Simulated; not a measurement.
# CH3F2OSi radical: single points with varied inputs

Aim: run CH3F2OSi radical under a spread of inputs, and see what each costs and gives.

Method: the settings change from run to run; program: unnamed code, Gaussian basis.

## (1) The geometry

An earlier PBE0-D4 in a triple-zeta def2 set relaxation fixed the geometry.

SMILES `[CH2][Si](O)(F)F`, 8 atoms, charge 0, spin multiplicity 2.

Atoms are counted from 1 here; the program's logs count them from 0.

Bond lengths: C1–Si2 1.814 Å, C1–H6 1.084 Å, C1–H7 1.084 Å, Si2–O3 1.619 Å, Si2–F4 1.588 Å, Si2–F5 1.588 Å, O3–H8 0.958 Å. Angles: Si2–C1–H6 121.9°, Si2–C1–H7 122.4°, H6–C1–H7 115.7°, C1–Si2–O3 108.7°, C1–Si2–F4 111.6°, C1–Si2–F5 111.5°, O3–Si2–F4 110.6°, O3–Si2–F5 110.6°, F4–Si2–F5 103.8°, Si2–O3–H8 119.7°.

## (2) B3LYP/aug-cc-pVTZ

This run has D4 dispersion.

The input, in.yaml:

```yaml
crystal:
  periodic: [false, false, false]
  atoms:
    - {symbol: C, position_ang: [-0.872815, 1.066293, -0.156133]}
    - {symbol: Si, position_ang: [0.339483, -0.281497, -0.223942]}
    - {symbol: O, position_ang: [0.397029, -1.002466, 1.224180]}
    - {symbol: F, position_ang: [-0.020873, -1.334572, -1.357220]}
    - {symbol: F, position_ang: [1.777652, 0.248085, -0.641365]}
    - {symbol: H, position_ang: [-1.431557, 1.289516, 0.745401]}
    - {symbol: H, position_ang: [-1.085864, 1.700278, -1.009611]}
    - {symbol: H, position_ang: [0.989147, -1.742738, 1.362889]}
basis:
  gaussian: {orbitals: aug-cc-pVTZ}
magnetization: {spin_polarized: true, initial_magnetization: 1}
hamiltonian: {xc: {name: B3LYP}, dispersion: d4}
output: {forces: true}
```

Launch:

```bash
dft run in.yaml --threads 4 --pin off --events-out ev --progress --plain --max-ram 10444MiB
```

Log (excerpt; [...] marks lines left out):

```text
Functional definition: B3LYP
  name "B3LYP"
  cite "Stephens, Devlin, Chabalowski & Frisch, J. Phys. Chem. 98, 11623 (1994) doi:10.1021/j100096a001"
  cite "Becke, Phys. Rev. A 38, 3098 (1988) doi:10.1103/PhysRevA.38.3098"
  cite "Lee, Yang & Parr, Phys. Rev. B 37, 785 (1988) doi:10.1103/PhysRevB.37.785"
  cite "Vosko, Wilk & Nusair, Can. J. Phys. 58, 1200 (1980) doi:10.1139/p80-159"
[...]
1366 factors; their error is unknown
[...]
mean field -16452.52282707 eV, -604.6190619745 hartree, gradient 2.5e-5 eV, S^2 0.753284; 0 other end points of the search recorded, 0 dependent functions left out
[...]
reference -16452.52313162 eV, -604.6190731662 hartree; 25, 24 occupied and 278, 279 virtual orbitals, 1366 factors
Total energy: -16452.77112054 eV, -604.6281865912 hartree
Atom 0 at    -0.872815     1.066293    -0.156133 Å, force    -0.155491     0.176110     0.006621 eV/Å
Atom 1 at     0.339483    -0.281497    -0.223942 Å, force    -0.307999     0.294293     0.122147 eV/Å
Atom 2 at     0.397029    -1.002466     1.224180 Å, force     0.013171    -0.174379     0.351251 eV/Å
Atom 3 at    -0.020873    -1.334572    -1.357220 Å, force    -0.122641    -0.358651    -0.391166 eV/Å
Atom 4 at     1.777652     0.248085    -0.641365 Å, force     0.492205     0.182152    -0.146602 eV/Å
Atom 5 at    -1.431557     1.289516     0.745401 Å, force     0.038334    -0.008665    -0.078138 eV/Å
Atom 6 at    -1.085864     1.700278    -1.009611 Å, force     0.011263    -0.046632     0.071885 eV/Å
Atom 7 at     0.989147    -1.742738     1.362889 Å, force     0.031158    -0.064228     0.064003 eV/Å
Dipole moment:    -0.111613     0.033598     0.203433 e Å
```

It took 10 s on 4 threads of Arm Neoverse V2, shared host; peak memory 1.1 GiB.

Largest force 0.545 eV/Å, dipole 1.13 D, ⟨S²⟩ 0.753.

## (3) PBE-QIDH/pcseg-2

Changes to in.yaml since step 2:

```diff
@@ -12,5 +12,4 @@
 basis:
-  gaussian: {orbitals: aug-cc-pVTZ}
+  gaussian: {orbitals: pcseg-2}
 magnetization: {spin_polarized: true, initial_magnetization: 1}
-hamiltonian: {xc: {name: B3LYP}, dispersion: d4}
-output: {forces: true}
+hamiltonian: {xc: {name: PBE-QIDH}}
```

Launched as before.

Log (excerpt; [...] marks lines left out):

```text
Functional definition: PBE-QIDH
  name "PBE-QIDH"
  cite "Brémond, Sancho-García, Pérez-Jiménez & Adamo, J. Chem. Phys. 141, 031101 (2014) doi:10.1063/1.4890314"
  cite "Perdew, Burke & Ernzerhof, Phys. Rev. Lett. 77, 3865 (1996) doi:10.1103/PhysRevLett.77.3865"
[...]
1187 factors; integrals over basis functions are off by at most 9.6e-4 eV
[...]
mean field -16426.92056030 eV, -603.6781960242 hartree, gradient 6.7e-6 eV, S^2 0.756396; 0 other end points of the search recorded, 0 dependent functions left out
9 core orbitals not correlated: weight in the atoms' cores, before any rotation towards them, 1.000 or more for the frozen orbitals, at most 0.000 for the correlated occupied ones
reference -16426.92057197 eV, -603.6781964532 hartree; 16, 15 occupied and 171, 172 virtual orbitals, 1187 factors
second order -29.26431086 eV of doubles, -0.00000000 eV of singles
Total energy: -16436.67534226 eV, -604.0366776493 hartree
```

Wall time 4.4 s (4 threads of Arm Neoverse V2, shared host); peak memory 0.52 GiB.

⟨S²⟩ 0.756.

## (4) wB97X-V/def2-TZVPP

This run has the search for lower states set to full.

Changes to in.yaml since step 3:

```diff
@@ -12,4 +12,5 @@
 basis:
-  gaussian: {orbitals: pcseg-2}
+  gaussian: {orbitals: def2-TZVPP}
 magnetization: {spin_polarized: true, initial_magnetization: 1}
-hamiltonian: {xc: {name: PBE-QIDH}}
+hamiltonian: {xc: {name: wB97X-V}}
+scf: {lower_state_search: full}
```

Same command.

Log (excerpt; [...] marks lines left out):

```text
Functional definition: wB97X-V
  name "wB97X-V"
  cite "Mardirossian & Head-Gordon, Phys. Chem. Chem. Phys. 16, 9904 (2014) doi:10.1039/C3CP54374A"
  cite "Becke, J. Chem. Phys. 107, 8554 (1997) doi:10.1063/1.475007"
  cite "Vydrov & Van Voorhis, J. Chem. Phys. 133, 244103 (2010) doi:10.1063/1.3521275"
[...]
      + integral(e_c_pw_opposite_spin*poly(b97_u_opposite, cos0, cos1)) + vv10(b, c)
1111 factors; their error is unknown
235 factors; integrals over basis functions are off by at most 1.0e-5 eV
[...]
mean field -16448.19434200 eV, -604.4599930820 hartree, gradient 5.5e-5 eV, S^2 0.752778; 3 other end points of the search recorded, 0 dependent functions left out
reference -16448.19434050 eV, -604.4599930269 hartree; 25, 24 occupied and 183, 184 virtual orbitals, 1111 factors
Total energy: -16448.19434050 eV, -604.4599930269 hartree
```

It took 19 s on 4 threads of Arm Neoverse V2, shared host; peak memory 0.89 GiB.

⟨S²⟩ 0.753.

## (5) PBE0/pcseg-2

This run has relativity set to none, high accuracy.

Changes to in.yaml since step 4:

```diff
@@ -12,5 +12,6 @@
 basis:
-  gaussian: {orbitals: def2-TZVPP}
+  gaussian: {orbitals: pcseg-2}
 magnetization: {spin_polarized: true, initial_magnetization: 1}
-hamiltonian: {xc: {name: wB97X-V}}
-scf: {lower_state_search: full}
+hamiltonian: {xc: {name: PBE0}, pseudopotentials: {relativity: none}}
+accuracy: high
+output: {forces: true}
```

Launched as before.

Log (excerpt; [...] marks lines left out):

```text
Functional definition: PBE0
  name "PBE0"
  cite "Adamo & Barone, J. Chem. Phys. 110, 6158 (1999) doi:10.1063/1.478522"
  cite "Perdew, Burke & Ernzerhof, Phys. Rev. Lett. 77, 3865 (1996) doi:10.1103/PhysRevLett.77.3865"
  parent pbe
[...]
3512 factors; integrals over basis functions are off by at most 9.1e-9 eV
[...]
mean field -16440.35473928 eV, -604.1718929960 hartree, gradient 4.8e-8 eV, S^2 0.754025; 0 other end points of the search recorded, 0 dependent functions left out
[...]
reference -16440.35474251 eV, -604.1718931145 hartree; 25, 24 occupied and 171, 172 virtual orbitals, 3512 factors
Total energy: -16440.35474251 eV, -604.1718931145 hartree
Atom 0 at    -0.872815     1.066293    -0.156133 Å, force    -0.023874     0.031313    -0.004414 eV/Å
Atom 1 at     0.339483    -0.281497    -0.223942 Å, force     0.031180    -0.020248    -0.035011 eV/Å
Atom 2 at     0.397029    -1.002466     1.224180 Å, force     0.092015    -0.086119    -0.043241 eV/Å
Atom 3 at    -0.020873    -1.334572    -1.357220 Å, force     0.014519     0.039539     0.052850 eV/Å
Atom 4 at     1.777652     0.248085    -0.641365 Å, force    -0.058031    -0.024570     0.023829 eV/Å
Atom 5 at    -1.431557     1.289516     0.745401 Å, force     0.014068    -0.003441    -0.029184 eV/Å
Atom 6 at    -1.085864     1.700278    -1.009611 Å, force     0.002366    -0.015879     0.027028 eV/Å
Atom 7 at     0.989147    -1.742738     1.362889 Å, force    -0.072242     0.079406     0.008144 eV/Å
Dipole moment:    -0.109214     0.028753     0.207986 e Å
```

Run time: 15 s. Hardware: 4 threads of Arm Neoverse V2, shared host; peak memory 1.3 GiB.

Largest force 0.133 eV/Å, dipole 1.14 D, ⟨S²⟩ 0.754.

## (6) r2SCAN/def2-TZVP

This run has restricted open-shell orbitals, D4 dispersion.

Changes to in.yaml since step 5:

```diff
@@ -12,6 +12,4 @@
 basis:
-  gaussian: {orbitals: pcseg-2}
-magnetization: {spin_polarized: true, initial_magnetization: 1}
-hamiltonian: {xc: {name: PBE0}, pseudopotentials: {relativity: none}}
-accuracy: high
-output: {forces: true}
+  gaussian: {orbitals: def2-TZVP}
+magnetization: {spin_polarized: false, initial_magnetization: 1}
+hamiltonian: {xc: {name: r2SCAN}, dispersion: d4}
```

Launched as before.

Log:

```text
Functional definition: r2SCAN
  name "r2SCAN"
  cite "Furness, Kaplan, Ning, Perdew & Sun, J. Phys. Chem. Lett. 11, 8208 (2020) doi:10.1021/acs.jpclett.0c02405"
  cite "Furness, Kaplan, Ning, Perdew & Sun, J. Phys. Chem. Lett. 11, 9248 (2020) doi:10.1021/acs.jpclett.0c03077"
  parent r2scan
  parameter k0 = 0.174
  parameter k1 = 0.065
  parameter a1 = 4.9479
  exchange = r2scan_x(k0 = k0, k1 = k1, a1 = a1)
  correlation = r2scan_c
1027 factors; their error is unknown
mean field evaluation 1: about -16438.3652 eV, gradient 7.7e1 eV
mean field evaluation 2: about -16425.1619 eV, gradient 1.2e2 eV
mean field evaluation 4: about -16447.8310 eV, gradient 4.7e0 eV
mean field evaluation 8: about -16447.8668 eV, gradient 1.7e-1 eV
mean field evaluation 16: about -16447.8480 eV, gradient 9.9e-5 eV
mean field -16447.84796503 eV, -604.4472639632 hartree, gradient 1.6e-5 eV, S^2 0.750000; 0 other end points of the search recorded, 0 dependent functions left out
reference -16447.84797671 eV, -604.4472643924 hartree; 25, 24 occupied and 154, 155 virtual orbitals, 1027 factors
Total energy: -16447.88380858 eV, -604.4485811892 hartree
```

It took 4.9 s on 4 threads of Arm Neoverse V2, shared host.

## (7) CAM-B3LYP/def2-SVPD

This run has restricted open-shell orbitals, finite nuclei.

Changes to in.yaml since step 6:

```diff
@@ -12,4 +12,5 @@
 basis:
-  gaussian: {orbitals: def2-TZVP}
+  gaussian: {orbitals: def2-SVPD, nuclear_model: gaussian}
 magnetization: {spin_polarized: false, initial_magnetization: 1}
-hamiltonian: {xc: {name: r2SCAN}, dispersion: d4}
+hamiltonian: {xc: {name: CAM-B3LYP}}
+output: {forces: true}
```

The command is unchanged.

Log (excerpt; [...] marks lines left out):

```text
Functional definition: CAM-B3LYP
  name "CAM-B3LYP"
  cite "Yanai, Tew & Handy, Chem. Phys. Lett. 393, 51 (2004) doi:10.1016/j.cplett.2004.06.011"
  cite "Iikura, Tsuneda, Yanai & Hirao, J. Chem. Phys. 115, 3540 (2001) doi:10.1063/1.1383587"
  cite "Becke, Phys. Rev. A 38, 3098 (1988) doi:10.1103/PhysRevA.38.3098"
  cite "Lee, Yang & Parr, Phys. Rev. B 37, 785 (1988) doi:10.1103/PhysRevB.37.785"
  cite "Vosko, Wilk & Nusair, Can. J. Phys. 58, 1200 (1980) doi:10.1139/p80-159"
[...]
  # Exact exchange under (alpha + beta erf(omega r))/r, Becke's under what is left of 1/r.
[...]
1153 factors; their error is unknown
471 factors; integrals over basis functions are off by at most 2.2e-5 eV
[...]
mean field -16437.00472042 eV, -604.0487820735 hartree, gradient 2.7e-5 eV, S^2 0.750000; 0 other end points of the search recorded, 0 dependent functions left out
[...]
reference -16437.00485043 eV, -604.0487868512 hartree; 25, 24 occupied and 112, 113 virtual orbitals, 1153 factors
Total energy: -16437.00485043 eV, -604.0487868512 hartree
Atom 0 at    -0.872815     1.066293    -0.156133 Å, force     0.096490    -0.077802    -0.064340 eV/Å
Atom 1 at     0.339483    -0.281497    -0.223942 Å, force    -0.934510     0.801115     0.576353 eV/Å
Atom 2 at     0.397029    -1.002466     1.224180 Å, force     0.039180    -0.288968     0.537970 eV/Å
Atom 3 at    -0.020873    -1.334572    -1.357220 Å, force    -0.250384    -0.838836    -0.894481 eV/Å
Atom 4 at     1.777652     0.248085    -0.641365 Å, force     1.141395     0.385526    -0.340997 eV/Å
Atom 5 at    -1.431557     1.289516     0.745401 Å, force    -0.124144     0.043734     0.210902 eV/Å
Atom 6 at    -1.085864     1.700278    -1.009611 Å, force    -0.047764     0.133561    -0.175155 eV/Å
Atom 7 at     0.989147    -1.742738     1.362889 Å, force     0.079736    -0.158331     0.149748 eV/Å
Dipole moment:    -0.119865     0.039661     0.210653 e Å
```

It took 3.1 s on 4 threads of Arm Neoverse V2, shared host; peak memory 0.55 GiB.

Largest force 1.359 eV/Å, dipole 1.18 D.

## (8) PBE0/aug-cc-pVDZ

Options: finite nuclei, D3(BJ) with three-body dispersion.

Changes to in.yaml since step 7:

```diff
@@ -12,5 +12,5 @@
 basis:
-  gaussian: {orbitals: def2-SVPD, nuclear_model: gaussian}
-magnetization: {spin_polarized: false, initial_magnetization: 1}
-hamiltonian: {xc: {name: CAM-B3LYP}}
+  gaussian: {orbitals: aug-cc-pVDZ, nuclear_model: gaussian}
+magnetization: {spin_polarized: true, initial_magnetization: 1}
+hamiltonian: {xc: {name: PBE0}, dispersion: d3bjatm}
 output: {forces: true}
```

Launched as before.

Log (excerpt; [...] marks lines left out):

```text
Functional definition: PBE0
  name "PBE0"
  cite "Adamo & Barone, J. Chem. Phys. 110, 6158 (1999) doi:10.1063/1.478522"
  cite "Perdew, Burke & Ernzerhof, Phys. Rev. Lett. 77, 3865 (1996) doi:10.1103/PhysRevLett.77.3865"
  parent pbe
[...]
1406 factors; integrals over basis functions are off by at most 7.7e-4 eV
[...]
mean field -16436.56440796 eV, -604.0326008889 hartree, gradient 5.4e-5 eV, S^2 0.753938; 0 other end points of the search recorded, 0 dependent functions left out
[...]
reference -16436.56445892 eV, -604.0326027617 hartree; 25, 24 occupied and 121, 122 virtual orbitals, 1406 factors
Total energy: -16436.68222699 eV, -604.0369306586 hartree
Atom 0 at    -0.872815     1.066293    -0.156133 Å, force    -0.064796     0.079886    -0.008727 eV/Å
Atom 1 at     0.339483    -0.281497    -0.223942 Å, force    -0.941093     0.906923     0.357707 eV/Å
Atom 2 at     0.397029    -1.002466     1.224180 Å, force    -0.003678    -0.533500     1.187388 eV/Å
Atom 3 at    -0.020873    -1.334572    -1.357220 Å, force    -0.302171    -1.013485    -1.107181 eV/Å
Atom 4 at     1.777652     0.248085    -0.641365 Å, force     1.389757     0.475139    -0.434064 eV/Å
Atom 5 at    -1.431557     1.289516     0.745401 Å, force    -0.113070     0.026470     0.221460 eV/Å
Atom 6 at    -1.085864     1.700278    -1.009611 Å, force    -0.021236     0.117886    -0.206405 eV/Å
Atom 7 at     0.989147    -1.742738     1.362889 Å, force     0.056286    -0.059318    -0.010179 eV/Å
Dipole moment:    -0.123067     0.043492     0.210383 e Å
```

Run time: 3.5 s. Hardware: 4 threads of Arm Neoverse V2, shared host; peak memory 0.5 GiB.

Largest force 1.532 eV/Å, dipole 1.19 D, ⟨S²⟩ 0.754.

## (9) PBE0-DH/aug-cc-pVDZ

Set apart from the defaults: a point charge of -1.00 e beside it.

Changes to in.yaml since step 8:

```diff
@@ -12,5 +12,4 @@
 basis:
-  gaussian: {orbitals: aug-cc-pVDZ, nuclear_model: gaussian}
+  gaussian: {orbitals: aug-cc-pVDZ, point_charges: [{charge: -1.00, position_ang: [6.184, 0.648, -0.509]}]}
 magnetization: {spin_polarized: true, initial_magnetization: 1}
-hamiltonian: {xc: {name: PBE0}, dispersion: d3bjatm}
-output: {forces: true}
+hamiltonian: {xc: {name: PBE0-DH}}
```

Launched as before.

Log (excerpt; [...] marks lines left out):

```text
Functional definition: PBE0-DH
  name "PBE0-DH"
  cite "Brémond & Adamo, J. Chem. Phys. 135, 024106 (2011) doi:10.1063/1.3604569"
  cite "Perdew, Burke & Ernzerhof, Phys. Rev. Lett. 77, 3865 (1996) doi:10.1103/PhysRevLett.77.3865"
[...]
1406 factors; integrals over basis functions are off by at most 7.7e-4 eV
[...]
mean field -16431.96547076 eV, -603.8635930641 hartree, gradient 3.0e-6 eV, S^2 0.755147; 0 other end points of the search recorded, 0 dependent functions left out
9 core orbitals not correlated: weight in the atoms' cores, before any rotation towards them, 1.000 or more for the frozen orbitals, at most 0.000 for the correlated occupied ones
reference -16431.96550472 eV, -603.8635943122 hartree; 16, 15 occupied and 121, 122 virtual orbitals, 1406 factors
second order -27.12672482 eV of doubles, -0.00000000 eV of singles
Total energy: -16435.35634532 eV, -603.9882054059 hartree
```

It took 3.9 s on 4 threads of Arm Neoverse V2, shared host; peak memory 0.46 GiB.

⟨S²⟩ 0.755.

## (10) PBEsol/ANO-RCC-VTZP

Options: high accuracy.

Changes to in.yaml since step 9:

```diff
@@ -12,4 +12,5 @@
 basis:
-  gaussian: {orbitals: aug-cc-pVDZ, point_charges: [{charge: -1.00, position_ang: [6.184, 0.648, -0.509]}]}
+  gaussian: {orbitals: ANO-RCC-VTZP}
 magnetization: {spin_polarized: true, initial_magnetization: 1}
-hamiltonian: {xc: {name: PBE0-DH}}
+hamiltonian: {xc: {name: PBEsol}}
+accuracy: high
```

The command is unchanged.

Log:

```text
Functional definition: PBEsol
  name "PBEsol"
  cite "Perdew et al., Phys. Rev. Lett. 100, 136406 (2008) doi:10.1103/PhysRevLett.100.136406"
  cite "Perdew, Burke & Ernzerhof, Phys. Rev. Lett. 77, 3865 (1996) doi:10.1103/PhysRevLett.77.3865"
  parent pbesol
  exchange = pbesol_x
  correlation = pbesol_c
3711 factors; integrals over basis functions are off by at most 3.3e-9 eV
mean field evaluation 1: about -16409.8347 eV, gradient 5.7e1 eV
mean field evaluation 2: about -16382.8606 eV, gradient 1.0e2 eV
mean field evaluation 4: about -16420.7959 eV, gradient 5.9e0 eV
mean field evaluation 8: about -16420.9011 eV, gradient 1.3e-1 eV
mean field evaluation 16: about -16420.9012 eV, gradient 3.6e-5 eV
mean field -16420.90121388 eV, -603.4569891235 hartree, gradient 5.6e-8 eV, S^2 0.753049; 0 other end points of the search recorded, 0 dependent functions left out
reference -16420.90122011 eV, -603.4569893523 hartree; 25, 24 occupied and 171, 172 virtual orbitals, 3711 factors
Total energy: -16420.90122011 eV, -603.4569893523 hartree
Relativity: scalar
```

It took 48 s on 4 threads of Arm Neoverse V2, shared host; peak memory 1.2 GiB.

⟨S²⟩ 0.753.

## (11) All runs side by side

```
              level  charge  multiplicity               geometry  functions  energy (eV)   time
  B3LYP/aug-cc-pVTZ       0             2                relaxed        303   -16452.771   10 s
   PBE-QIDH/pcseg-2       0             2                relaxed        196   -16436.675  4.4 s
 wB97X-V/def2-TZVPP       0             2                relaxed        208   -16448.194   19 s
       PBE0/pcseg-2       0             2                relaxed        196   -16440.355   15 s
   r2SCAN/def2-TZVP       0             2                relaxed        179   -16447.884  4.9 s
CAM-B3LYP/def2-SVPD       0             2                relaxed        137   -16437.005  3.1 s
   PBE0/aug-cc-pVDZ       0             2                relaxed        146   -16436.682  3.5 s
PBE0-DH/aug-cc-pVDZ       0             2  relaxed, point charge        146   -16435.356  3.9 s
PBEsol/ANO-RCC-VTZP       0             2                relaxed        196   -16420.901   48 s
```

## (12) What came out

| quantity | value |
| --- | --- |
| runs | 9 |
| quickest | CAM-B3LYP/def2-SVPD, 3.1 s |
| slowest | PBEsol/ANO-RCC-VTZP, 48 s |
| spread of total energies, same state and geometry | 31.9 eV |
| dipole, same state and geometry | 1.13 to 1.19 D |

In words: PBEsol/ANO-RCC-VTZP took 16 times as long as CAM-B3LYP/def2-SVPD. The jobs differ in tasks and options as well as level. Total energies at one charge and spin differ by 32 eV between levels, so only differences within one level mean anything. Some of these runs are scalar-relativistic and others not, which shifts the totals of all-electron atoms past neon by eV; core potentials, where a basis has them, take the core out of the total altogether. At the PBE0-D4/def2-TZVP geometry and in the same state, runs without warnings or point charges leave forces up to 1.53 eV/Å (PBE0/aug-cc-pVDZ). At that geometry and state the dipole changes by 6 % between the lowest and highest value.
